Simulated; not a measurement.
# AlGaAs2: pulling the crystal apart, part 2 of 3

Aim: for AlGaAs2, open the crystal across a (0 1 -1) plane.

DFT LDA, scalar-relativistic, plane waves, PAW.

## 11. Variant: accuracy medium, ecutwfc left out

The input, input.yaml:

```yaml
crystal:
  lattice:
    - [2.0056614335, -3.4739075056, 0.0]
    - [2.0056614335, -1.1579691685, -6.5458783057]
    - [15.1450157303, 6.4280405717, 1.045175254]
  atoms:
    - { symbol: Al, position: [0.3637334295, 0.02380762, 0.1445755209] }
    - { symbol: Al, position: [0.7417651371, 0.0573940623, 0.3549256635] }
    - { symbol: Al, position: [1.1197968447, 0.0909805045, 0.5652758061] }
    - { symbol: Ga, position: [0.6752275439, 0.5059166182, 0.0394782939] }
    - { symbol: Ga, position: [0.0532592515, 0.5395030605, 0.2498284365] }
    - { symbol: Ga, position: [0.4312909591, 0.5730895027, 0.4601785791] }
    - { symbol: As, position: [0.2921684369, 0.7199255967, 0.5915875294] }
    - { symbol: As, position: [0.5361050218, 0.6527527122, 0.1708872442] }
    - { symbol: As, position: [0.9141367293, 0.6863391545, 0.3812373868] }
    - { symbol: As, position: [0.8476744043, 0.1346996849, 0.0658015065] }
    - { symbol: As, position: [0.2257061118, 0.1682861272, 0.2761516491] }
    - { symbol: As, position: [0.6037378194, 0.2018725694, 0.4865017917] }
kpoints:
  mp_grid: { grid: [7, 4, 3] }
hamiltonian:
  xc: lda
scf:
  occupations: { method: gaussian, width: 0.05 }
output:
  forces: true
  eigenvalues: true
  stress: true
accuracy: medium
```

Started as:

```bash
$ dft run input.yaml --threads 2 --pin off --max-ram 5120MiB --backend cpu --events-out ev --progress --plain --runs-dir out
```

What it wrote, cut to the lines that bear on the results:

```text
Warning: crystal.symmetry: narrowed to the stabiliser of the k-point mesh — unitary ops 2 → 1; excluded 1 operation that carries a point of the 7×4×3 mesh (shift [0, 0, 0]) off the mesh (the run samples exactly the mesh kpoints.mp_grid names, as under crystal.symmetry.detect: false, and [...]
Warning: RAYON_NUM_THREADS=2 ignored (pool sized by the plan → 2); use --threads N
[...]
Pseudopotentials: kind: paw
Pseudopotential: Al, paw, valence charge 3, recommended cutoff 420 eV (normal), Al.paw
Pseudopotential: Ga, paw, valence charge 13, recommended cutoff 420 eV (normal), Ga.paw
[...]
  atom   2  Al    -0.32414223    -0.18172096     0.17356524
  atom   3  Al    -1.09818336    -0.63553178     0.98848047
  atom   4  Ga     0.33241730     0.18066707     0.65868486
  atom   5  Ga     0.04811916     0.02651834     0.14966487
  atom   6  Ga     0.09909369     0.05172388    -0.55791216
  atom   7  As     0.28908676     0.17999363    -0.03299375
  atom   8  As     0.07434409     0.04349674    -0.31402381
[...]
--- Stress (GPa, compression-positive) ---
       -1.084840       0.593479       0.157513
        0.593479      -1.707775       0.090779
        0.157513       0.090779      -2.302980
  P = ⅓ Tr σ = -1.6985 GPa (-16.985 kbar)
--- Band table (eV; the first three rows and the last of 43) ---
[...]
```

Wall time 46 s (2 threads of Intel Xeon 6975P-C (Granite Rapids), shared host); peak memory 1.4 GiB.

| run | ending | energy change | pressure (GPa) | gap (eV) | force (eV/Å) | cycles | time |
| --- | --- | --- | --- | --- | --- | --- | --- |
| step 10 | converged | 0 | -1.7 | 0.00 | 1.61 | 14 | 47 s |
| variant | converged | 0.0 meV/atom | -1.7 | 0.00 | 1.61 | 14 | 46 s |

The changed keys (accuracy and ecutwfc) make no visible difference here (energy 0.0 meV/atom).

## 12. At d = -0.30 Å

The input, input.yaml:

```yaml
crystal:
  lattice:
    - [2.0056614335, -3.4739075056, 0.0]
    - [2.0056614335, -1.1579691685, -6.5458783057]
    - [9.7724717394, 3.3262008523, -0.0522587627]
  atoms:
    - { symbol: Al, position: [0.3305043766, -0.0011607527, 0.2360019995] }
    - { symbol: Al, position: [0.6601894762, -0.0039020423, 0.5793730898] }
    - { symbol: Al, position: [0.9898745759, -0.006643332, 0.9227441802] }
    - { symbol: Ga, position: [0.6661539033, 0.4990986676, 0.0644435257] }
    - { symbol: Ga, position: [-0.004160997, 0.496357378, 0.407814616] }
    - { symbol: Ga, position: [0.3255241026, 0.4936160884, 0.7511857063] }
    - { symbol: As, position: [0.1561987153, 0.6177576928, 0.9656948766] }
    - { symbol: As, position: [0.496828516, 0.6232402721, 0.278952696] }
    - { symbol: As, position: [0.8265136156, 0.6204989825, 0.6223237863] }
    - { symbol: As, position: [0.8325506701, 0.1233356827, 0.1074129771] }
    - { symbol: As, position: [0.1622357698, 0.1205943931, 0.4507840674] }
    - { symbol: As, position: [0.4919208694, 0.1178531034, 0.7941551577] }
basis:
  ecutwfc: 420
kpoints:
  mp_grid: { grid: [7, 4, 3] }
hamiltonian:
  xc: lda
scf:
  occupations: { method: gaussian, width: 0.05 }
output:
  forces: true
  stress: true
  eigenvalues: true
```

Started as:

```bash
$ dft run input.yaml --threads 2 --pin off --max-ram 5120MiB --backend cpu --events-out ev --progress --plain --runs-dir out
```

What it wrote, cut to the lines that bear on the results:

```text
[...]
SCF converged after 8 iterations
Free energy (F): -41305.790751 eV
[...]
E sigma→0 (E₀):  -41305.790751 eV
Fermi energy:    7.764077 eV
[...]
--- Forces (eV/Å), atoms counted from 1 ---
  atom   1  Al     0.17623298     0.10205745     0.02312916
  atom   2  Al     0.02515592     0.01515918    -0.05960961
  atom   3  Al    -2.17620157    -1.25595253     0.72551669
  atom   4  Ga     1.11184625     0.64265020     0.81668770
  atom   5  Ga     0.02564816     0.01510057    -0.04579109
  atom   6  Ga    -0.12427034    -0.07138563    -0.04858235
  atom   7  As    -1.18947091    -0.68797133    -0.73076278
  atom   8  As     0.14233140     0.08198016     0.14239716
[...]
--- Stress (GPa, compression-positive) ---
        2.188710       1.272518      -0.527723
        1.272518       0.716412      -0.301074
       -0.527723      -0.301074      -1.082651
  P = ⅓ Tr σ = 0.6075 GPa (6.075 kbar)
--- Band table (eV; the first three rows and the last of 43) ---
[...]
```

Wall time 23 s (2 threads of Intel Xeon 6975P-C (Granite Rapids), shared host); peak memory 1 GiB.

## 13. Changing settings: ecutwfc 450 eV, basis.precision f64, eigensolver.kind davidson

input.yaml: that of step 12 with these lines changed.

```diff
@@ -19,3 +19,4 @@
 basis:
-  ecutwfc: 420
+  ecutwfc: "450 eV"
+  precision: f64
 kpoints:
@@ -26,5 +27,6 @@
   occupations: { method: gaussian, width: 0.05 }
+  eigensolver: { kind: davidson }
 output:
   forces: true
+  eigenvalues: true
   stress: true
-  eigenvalues: true
```

Started as:

```bash
$ dft run input.yaml --threads 2 --pin off --max-ram 5120MiB --backend cpu --events-out ev --progress --plain --runs-dir out
```

What it wrote, cut to the lines that bear on the results:

```text
Warning: crystal.symmetry: narrowed to the stabiliser of the k-point mesh — unitary ops 2 → 1; excluded 1 operation that carries a point of the 7×4×3 mesh (shift [0, 0, 0]) off the mesh (the run samples exactly the mesh kpoints.mp_grid names, as under crystal.symmetry.detect: false, and [...]
Warning: RAYON_NUM_THREADS=2 ignored (pool sized by the plan → 2); use --threads N
[...]
Pseudopotentials: kind: paw
Pseudopotential: Al, paw, valence charge 3, recommended cutoff 420 eV (normal), Al.paw
Pseudopotential: Ga, paw, valence charge 13, recommended cutoff 420 eV (normal), Ga.paw
[...]
  atom   2  Al     0.02518984     0.01516679    -0.05960936
  atom   3  Al    -2.17617936    -1.25595261     0.72554872
  atom   4  Ga     1.11177389     0.64260893     0.81666655
  atom   5  Ga     0.02564452     0.01509605    -0.04580166
  atom   6  Ga    -0.12418268    -0.07133809    -0.04858648
  atom   7  As    -1.18945097    -0.68795660    -0.73068310
  atom   8  As     0.14228775     0.08196029     0.14243123
[...]
--- Stress (GPa, compression-positive) ---
        2.187656       1.272442      -0.527672
        1.272442       0.715481      -0.301032
       -0.527672      -0.301032      -1.083203
  P = ⅓ Tr σ = 0.6066 GPa (6.066 kbar)
--- Band table (eV; the first three rows and the last of 43) ---
[...]
```

Wall time 52 s (2 threads of Intel Xeon 6975P-C (Granite Rapids), shared host); peak memory 0.93 GiB.

| run | ending | energy change | pressure (GPa) | gap (eV) | force (eV/Å) | cycles | time |
| --- | --- | --- | --- | --- | --- | --- | --- |
| step 12 | converged | 0 | 0.6 | 0.68 | 2.75 | 8 | 23 s |
| variant | converged | -0.3 meV/atom | 0.6 | 0.68 | 2.75 | 8 | 52 s |

Changing the cutoff, arithmetic precision and solver leaves the energy as it was (-0.3 meV/atom). Cost: 52 s against 23 s.

## 14. d = 0.25 Å

The input, input.yaml:

```yaml
crystal:
  lattice:
    - [2.0056614335, -3.4739075056, 0.0]
    - [2.0056614335, -1.1579691685, -6.5458783057]
    - [10.2415033576, 3.5969963834, 0.0435489689]
  atoms:
    - { symbol: Al, position: [0.334992069, 0.0022113078, 0.2236545542] }
    - { symbol: Al, position: [0.6712065364, 0.0043761973, 0.5490607299] }
    - { symbol: Al, position: [1.0074210038, 0.0065410869, 0.8744669055] }
    - { symbol: Ga, position: [0.6673793282, 0.5000194542, 0.0610718894] }
    - { symbol: Ga, position: [0.0035937956, 0.5021843437, 0.3864780651] }
    - { symbol: Ga, position: [0.339808263, 0.5043492333, 0.7118842408] }
    - { symbol: As, position: [0.1745618715, 0.6315558029, 0.9151704542] }
    - { symbol: As, position: [0.5021329367, 0.6272260238, 0.2643581028] }
    - { symbol: As, position: [0.8383474041, 0.6293909133, 0.5897642785] }
    - { symbol: As, position: [0.8345931799, 0.1248704284, 0.1017932117] }
    - { symbol: As, position: [0.1708076473, 0.127035318, 0.4271993874] }
    - { symbol: As, position: [0.5070221147, 0.1292002075, 0.7526055631] }
basis:
  ecutwfc: 420
kpoints:
  mp_grid: { grid: [7, 4, 3] }
hamiltonian:
  xc: lda
scf:
  occupations: { method: gaussian, width: 0.05 }
output:
  forces: true
  stress: true
  eigenvalues: true
```

Started as:

```bash
$ dft run input.yaml --threads 2 --pin off --max-ram 5120MiB --backend cpu --events-out ev --progress --plain --runs-dir out
```

What it wrote, cut to the lines that bear on the results:

```text
[...]
SCF converged after 8 iterations
Free energy (F): -41305.897371 eV
[...]
E sigma→0 (E₀):  -41305.897371 eV
Fermi energy:    6.958368 eV
[...]
--- Forces (eV/Å), atoms counted from 1 ---
  atom   1  Al    -0.09734310    -0.05564352    -0.07754581
  atom   2  Al    -0.02524181    -0.01425745     0.00708059
  atom   3  Al     0.67973274     0.39285238    -0.02509137
[...]
  atom   5  Ga    -0.00810224    -0.00386236     0.06391205
  atom   6  Ga     0.07078669     0.04159404     0.05154807
  atom   7  As     0.85498740     0.49335270     0.43262388
  atom   8  As    -0.06848164    -0.04055658    -0.02851352
[...]
--- Stress (GPa, compression-positive) ---
       -4.166454      -0.865050      -0.193783
       -0.865050      -3.169928      -0.107652
       -0.193783      -0.107652      -2.372355
  P = ⅓ Tr σ = -3.2362 GPa (-32.362 kbar)
--- Band table (eV; the first three rows and the last of 43) ---
[...]
```

Run time: 21 s. Hardware: 2 threads of Intel Xeon 6975P-C (Granite Rapids), shared host; peak memory 1 GiB.

## 15. Variant: occupations.method fermi_dirac, occupations.width 0.005

input.yaml: that of step 14 with these lines changed.

```diff
@@ -25,6 +25,6 @@
 scf:
-  occupations: { method: gaussian, width: 0.05 }
+  occupations: { method: fermi_dirac, width: 0.005 }
 output:
   forces: true
+  eigenvalues: true
   stress: true
-  eigenvalues: true
```

Started as:

```bash
$ dft run input.yaml --threads 2 --pin off --max-ram 5120MiB --backend cpu --events-out ev --progress --plain --runs-dir out
```

What it wrote, cut to the lines that bear on the results:

```text
Warning: crystal.symmetry: narrowed to the stabiliser of the k-point mesh — unitary ops 2 → 1; excluded 1 operation that carries a point of the 7×4×3 mesh (shift [0, 0, 0]) off the mesh (the run samples exactly the mesh kpoints.mp_grid names, as under crystal.symmetry.detect: false, and [...]
Warning: RAYON_NUM_THREADS=2 ignored (pool sized by the plan → 2); use --threads N
[...]
Pseudopotentials: kind: paw
Pseudopotential: Al, paw, valence charge 3, recommended cutoff 420 eV (normal), Al.paw
Pseudopotential: Ga, paw, valence charge 13, recommended cutoff 420 eV (normal), Ga.paw
[...]
  atom   2  Al    -0.02524506    -0.01425933     0.00707811
  atom   3  Al     0.67973554     0.39285401    -0.02509407
  atom   4  Ga    -0.79010122    -0.45556766    -0.34491501
  atom   5  Ga    -0.00810550    -0.00386424     0.06391762
  atom   6  Ga     0.07078574     0.04159351     0.05154607
  atom   7  As     0.85498637     0.49335211     0.43262234
  atom   8  As    -0.06848118    -0.04055631    -0.02851288
[...]
--- Stress (GPa, compression-positive) ---
       -4.166457      -0.865050      -0.193783
       -0.865050      -3.169931      -0.107652
       -0.193783      -0.107652      -2.372354
  P = ⅓ Tr σ = -3.2362 GPa (-32.362 kbar)
--- Band table (eV; the first three rows and the last of 43) ---
[...]
```

Wall time 23 s (2 threads of Intel Xeon 6975P-C (Granite Rapids), shared host); peak memory 1 GiB.

| run | ending | energy change | pressure (GPa) | gap (eV) | force (eV/Å) | cycles | time |
| --- | --- | --- | --- | --- | --- | --- | --- |
| step 14 | converged | 0 | -3.2 | 0.34 | 1.08 | 8 | 21 s |
| variant | converged | 0.0 meV/atom (σ→0) | -3.2 | 0.34 | 1.08 | 8 | 23 s |

The changed input (smearing) leaves the energy the same to the digits printed.

## 16. At d = 1.50 Å

The input, input.yaml:

```yaml
crystal:
  lattice:
    - [2.0056614335, -3.4739075056, 0.0]
    - [2.0056614335, -1.1579691685, -6.5458783057]
    - [11.3074843082, 4.2124407721, 0.2612938135]
  atoms:
    - { symbol: Al, position: [0.343630569, 0.0087022929, 0.199886569] }
    - { symbol: Al, position: [0.6924136213, 0.0203112407, 0.4907115166] }
    - { symbol: Al, position: [1.0411966736, 0.0319201885, 0.7815364642] }
    - { symbol: Ga, position: [0.669738187, 0.5017919051, 0.0545817208] }
    - { symbol: Ga, position: [0.0185212393, 0.5134008529, 0.3454066684] }
    - { symbol: Ga, position: [0.3673042916, 0.5250098008, 0.636231616] }
    - { symbol: As, position: [0.2099096873, 0.658116218, 0.8179144075] }
    - { symbol: As, position: [0.5123435827, 0.6348983223, 0.2362645123] }
    - { symbol: As, position: [0.861126635, 0.6465072701, 0.5270894599] }
    - { symbol: As, position: [0.8385248712, 0.1278247086, 0.0909755489] }
    - { symbol: As, position: [0.1873079235, 0.1394336564, 0.3818004965] }
    - { symbol: As, position: [0.5360909758, 0.1510426043, 0.6726254441] }
basis:
  ecutwfc: 420
kpoints:
  mp_grid: { grid: [7, 4, 3] }
hamiltonian:
  xc: lda
scf:
  occupations: { method: gaussian, width: 0.05 }
output:
  forces: true
  stress: true
  eigenvalues: true
```

Started as:

```bash
$ dft run input.yaml --threads 2 --pin off --max-ram 5120MiB --backend cpu --events-out ev --progress --plain --runs-dir out
```

What it wrote, cut to the lines that bear on the results:

```text
[...]
SCF converged after 9 iterations
Free energy (F): -41302.196070 eV
[...]
E sigma→0 (E₀):  -41302.193826 eV
Entropy (-TS):   -0.004487 eV (-0.374 meV/atom)
Fermi energy:    5.890967 eV
[...]
--- Forces (eV/Å), atoms counted from 1 ---
  atom   1  Al    -0.14662973    -0.08636758    -0.38631405
  atom   2  Al    -0.21917507    -0.12740515     0.10585560
  atom   3  Al    -0.09047270    -0.05657266     0.74773878
[...]
  atom   5  Ga     0.03218310     0.01287140     0.16230598
  atom   6  Ga     0.13986406     0.07326638    -0.18327142
  atom   7  As     1.05852328     0.62715226     0.19979916
  atom   8  As    -0.02672238    -0.00700199    -0.33889074
[...]
--- Stress (GPa, compression-positive) ---
       -4.076040      -0.835144      -0.557403
       -0.835144      -3.005318      -0.306737
       -0.557403      -0.306737      -2.342653
  P = ⅓ Tr σ = -3.1413 GPa (-31.413 kbar)
--- Band table (eV; the first three rows and the last of 43) ---
[...]
```

Run time: 32 s. Hardware: 2 threads of Intel Xeon 6975P-C (Granite Rapids), shared host; peak memory 1.1 GiB.

## 17. Changing settings: mp_grid.grid [10, 6, 4], lower_state_search off

input.yaml: that of step 16 with these lines changed.

```diff
@@ -21,3 +21,3 @@
 kpoints:
-  mp_grid: { grid: [7, 4, 3] }
+  mp_grid: { grid: [10, 6, 4] }
 hamiltonian:
@@ -26,5 +26,6 @@
   occupations: { method: gaussian, width: 0.05 }
+  lower_state_search: "off"
 output:
   forces: true
+  eigenvalues: true
   stress: true
-  eigenvalues: true
```

Started as:

```bash
$ dft run input.yaml --threads 2 --pin off --max-ram 5120MiB --backend cpu --events-out ev --progress --plain --runs-dir out
```

What it wrote, cut to the lines that bear on the results:

```text
Warning: crystal.symmetry: narrowed to the stabiliser of the k-point mesh — unitary ops 2 → 1; excluded 1 operation that carries a point of the 10×6×4 mesh (shift [0, 0, 0]) off the mesh (the run samples exactly the mesh kpoints.mp_grid names, as under crystal.symmetry.detect: false, and [...]
Warning: RAYON_NUM_THREADS=2 ignored (pool sized by the plan → 2); use --threads N
[...]
Pseudopotentials: kind: paw
Pseudopotential: Al, paw, valence charge 3, recommended cutoff 420 eV (normal), Al.paw
Pseudopotential: Ga, paw, valence charge 13, recommended cutoff 420 eV (normal), Ga.paw
[...]
  atom   2  Al    -0.22699122    -0.13165913     0.10454998
  atom   3  Al    -0.08329977    -0.04981056     0.70509260
  atom   4  Ga    -0.66081790    -0.37510649     0.18679609
  atom   5  Ga     0.02285396     0.01420569     0.15106937
  atom   6  Ga     0.11750303     0.06770812    -0.19349884
  atom   7  As     0.99806504     0.58463249     0.20173484
  atom   8  As     0.00338537    -0.00153087    -0.32672366
[...]
--- Stress (GPa, compression-positive) ---
       -3.928254      -0.680056      -0.519303
       -0.680056      -3.148334      -0.294679
       -0.519303      -0.294679      -2.275580
  P = ⅓ Tr σ = -3.1174 GPa (-31.174 kbar)
--- Band table (eV; the first three rows and the last of 124) ---
[...]
```

Run time: 75 s. Hardware: 2 threads of Intel Xeon 6975P-C (Granite Rapids), shared host; peak memory 2.1 GiB.

| run | ending | energy change | pressure (GPa) | gap (eV) | force (eV/Å) | cycles | time |
| --- | --- | --- | --- | --- | --- | --- | --- |
| step 16 | converged | 0 | -3.1 | 0.00 | 1.25 | 9 | 32 s |
| variant | converged | -0.3 meV/atom | -3.1 | 0.00 | 1.17 | 10 | 75 s |

Changing the k-point mesh and search for lower states moves the energy by -0.3 meV/atom, and the largest force goes from 1.25 to 1.17 eV/Å. Cost: 10 SCF cycles against 9, 75 s against 32 s.

## 18. Point d = 4.50 Å

The input, input.yaml:

```yaml
crystal:
  lattice:
    - [2.0056614335, -3.4739075056, 0.0]
    - [2.0056614335, -1.1579691685, -6.5458783057]
    - [13.8658385896, 5.6895073052, 0.7838814405]
  atoms:
    - { symbol: Al, position: [0.3583942384, 0.0197957418, 0.1592657814] }
    - { symbol: Al, position: [0.7286576903, 0.0475451021, 0.3909895173] }
    - { symbol: Al, position: [1.0989211422, 0.0752944625, 0.6227132532] }
    - { symbol: Ga, position: [0.6737696059, 0.5048211208, 0.0434896674] }
    - { symbol: Ga, position: [0.0440330577, 0.5325704812, 0.2752134034] }
    - { symbol: Ga, position: [0.4142965096, 0.5603198415, 0.5069371393] }
    - { symbol: As, position: [0.2703210393, 0.7035094212, 0.6516985001] }
    - { symbol: As, position: [0.5297941356, 0.6480107005, 0.1882510283] }
    - { symbol: As, position: [0.9000575875, 0.6757600609, 0.4199747642] }
    - { symbol: As, position: [0.8452443468, 0.1328737352, 0.0724875711] }
    - { symbol: As, position: [0.2155077987, 0.1606230956, 0.304211307] }
    - { symbol: As, position: [0.5857712506, 0.1883724559, 0.5359350429] }
basis:
  ecutwfc: 420
kpoints:
  mp_grid: { grid: [7, 4, 3] }
hamiltonian:
  xc: lda
scf:
  occupations: { method: gaussian, width: 0.05 }
output:
  forces: true
  stress: true
  eigenvalues: true
```

Started as:

```bash
$ dft run input.yaml --threads 2 --pin off --max-ram 5120MiB --backend cpu --events-out ev --progress --plain --runs-dir out
```

What it wrote, cut to the lines that bear on the results:

```text
[...]
SCF converged after 14 iterations
Free energy (F): -41300.713946 eV
[...]
E sigma→0 (E₀):  -41300.706104 eV
Entropy (-TS):   -0.015685 eV (-1.307 meV/atom)
Fermi energy:    3.461445 eV
[...]
--- Forces (eV/Å), atoms counted from 1 ---
  atom   1  Al    -0.20579541    -0.11248690    -0.53223026
  atom   2  Al    -0.32314561    -0.18135762     0.17129471
  atom   3  Al    -1.08739940    -0.62930209     0.98864455
[...]
  atom   5  Ga     0.04746678     0.02592725     0.15007044
  atom   6  Ga     0.10034822     0.05255233    -0.55468973
  atom   7  As     0.29620546     0.18384255    -0.03108959
  atom   8  As     0.07578883     0.04445057    -0.31643083
[...]
--- Stress (GPa, compression-positive) ---
       -1.238414       0.628747       0.154595
        0.628747      -1.897411       0.089340
        0.154595       0.089340      -2.523812
  P = ⅓ Tr σ = -1.8865 GPa (-18.865 kbar)
--- Band table (eV; the first three rows and the last of 43) ---
[...]
```

It took 40 s on 2 threads of Intel Xeon 6975P-C (Granite Rapids), shared host; peak memory 1.3 GiB.

(Part 2 of 3 ends here.)
